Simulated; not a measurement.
# Ge (I4_1/amd): test of the smearing width, by script

A script is to give a test of the smearing width; the system is Ge (I4_1/amd).

All numbers are computed with an electronic-structure code through its Python package. Level of theory: DFT PBEsol, plane waves, PAW.

## (1) The structure

Symmetry: I4_1/amd, No. 141, tetragonal system. Conventional cell: a = 5.149 Å, b = 5.149 Å, c = 2.795 Å, α = 90.00°, β = 90.00°, γ = 90.00°. Ge (site symmetry -4m2) has 6 Ge at 2.67 to 2.79 Å as nearest neighbours.

No structure file is read: the coordinates are typed or built in the script.

## (2) The script

Contents of smear.py:

```python
from dataclasses import dataclass

import dft as az
from ase import Atoms


@dataclass(frozen=True)
class RunConfig:
    xc: str = "PBEsol"
    scf_tol: float = 1e-09


opts = RunConfig()

atoms = Atoms(
    ["Ge", "Ge"],
    scaled_positions=[
        (0.25, 0.75, 0.5),
        (0.5, 0.5, 0.0),
    ],
    cell=[
        (-2.57449, 2.57449, 1.397413),
        (2.57449, -2.57449, 1.397413),
        (2.57449, 2.57449, -1.397413),
    ],
    pbc=True,
)
ge = az.Crystal.from_ase(atoms)

calculation = (
    ge.calculation()
    .functional(opts.xc)
    .kpoints(11, center="gamma")
    .scf(tolerance=opts.scf_tol)
    .forces()
    .stress()
)

rows = []
for value in [0.25, 0.15, 0.1, 0.05, 0.025]:
    rep = calculation.occupations("fermi_dirac", width=value).run(threads=1, backend="cpu").report
    rows.append((value, rep["free_energy_ev"] / len(rep["lattice"]["sites"]), rep["n_iterations"], sum(rep["stress_gpa"][i][i] for i in range(3)) / 3, max(abs(f) for row in rep["forces_ev_ang"] for f in row), rep["n_kpoints"]))

print("  width (eV)   F/atom (eV)    iterations       P (GPa)  max component (eV/A)      k-points")
for row in rows:
    print(f"{str(row[0]):>12s}  {row[1]:12.5f}  {row[2]:12d}  {row[3]:12.3f}  {row[4]:20.4f}  {row[5]:12d}")

for row in rows[:-1]:
    shift = 1000 * (row[1] - rows[-1][1])
    print(f"{row[0]}: {shift:+.2f} meV/atom" + ("  (within 2 meV)" if abs(shift) < 2 else ""))
```

## (3) The input behind the calls

The engine receives this input (first run):

```yaml
crystal:
  lattice:
    - [-2.57449, 2.57449, 1.397413]
    - [2.57449, -2.57449, 1.397413]
    - [2.57449, 2.57449, -1.397413]
  atoms:
    - { symbol: Ge, position: [0.25, 0.75, 0.5] }
    - { symbol: Ge, position: [0.5, 0.5, 0.0] }
kpoints:
  mp_grid:
    grid: [11, 11, 11]
    shift: [0.0, 0.0, 0.0]
hamiltonian:
  xc: pbesol
scf:
  convergence:
    dr2_threshold: 1.0e-09
  occupations:
    method: fermi_dirac
    width: 0.25
output:
  forces: true
  stress: true
```

## (4) Launch

Run with:

```
python smear.py
```

The log of the run:

```text
DeckWarning: basis.ecutwfc = 420 eV, auto-derived from the records' recommended cutoffs: set by Ge (normal level)
DeckWarning: output.stress: scf.convergence.dr2_threshold = 1e-9 eV is looser than the 2e-10 eV advised for a printed stress (1e-10 eV for each atom of the cell: 2). What an SCF threshold leaves in a stress goes as its square root, and in the free energy as the threshold itself, and one threshold admits the most on a [...]
  width (eV)   F/atom (eV)    iterations       P (GPa)  max component (eV/A)      k-points
        0.25   -4253.37319             7        -0.285                0.0000           126
        0.15   -4253.34734             7        -0.539                0.0000           126
         0.1   -4253.33917             7        -0.598                0.0000           126
        0.05   -4253.33384             7        -0.607                0.0000           126
       0.025   -4253.33215             7        -0.594                0.0000           126
0.25: -41.05 meV/atom
0.15: -15.19 meV/atom
0.1: -7.03 meV/atom
0.05: -1.70 meV/atom  (within 2 meV)
```

(Warnings from the package without file and line, shortened.)

Run time: 24 s. Hardware: 1 thread of Arm Neoverse V1, shared host; peak memory 0.43 GiB.

## (5) What changed from run to run

The engine's inputs for some of the other runs:

Run 2, against run 1:

```diff
@@ -20 +20 @@
-    width: 0.25
+    width: 0.15
```

Run 3, against run 1:

```diff
@@ -20 +20 @@
-    width: 0.25
+    width: 0.1
```

Run 5, against run 1:

```diff
@@ -20 +20 @@
-    width: 0.25
+    width: 0.025
```

## (6) The engine's runs

From the records of these 5 runs:

```csv
run,width (eV),energy from run 5 (meV/atom),the same at zero width (meV/atom),pressure (GPa),SCF cycles,CPU time (s)
1,0.25,-41.05,-0.98,-0.28,7,4.8
2,0.15,-15.19,-1.37,-0.54,7,4.4
3,0.1,-7.03,-1.02,-0.60,7,4.4
4,0.05,-1.70,-0.38,-0.61,7,4.4
5,0.025,0.00,0.00,-0.59,7,4.5
```

Energies are free energies F = E - TS of the smeared occupations. 

## (7) Results

| quantity | value |
| --- | --- |
| runs compared | 5 |
| last run but one, from the last | -1.70 meV/atom |
| within 5 meV/atom of the last run from | 0.05 |

What this shows: Going from 0.025 to 0.25 eV changes F by -41.0 meV an atom. With this scheme F falls roughly as the square of the width; the report's estimate for zero width (energy_sigma0_ev) moves by only -1.0 meV. The pressure moves from -0.59 to -0.28 GPa. A Fermi-Dirac width this large means warm electrons, whose thermal share enters the free energy. Forces vanish by symmetry here and test nothing. The narrowest width needs the finest mesh, so the last row is no converged reference. Pressure is positive in compression. This isn't the structure that Ge takes at ambient conditions. Whether this is the phase that is stable at ambient conditions was not tested.
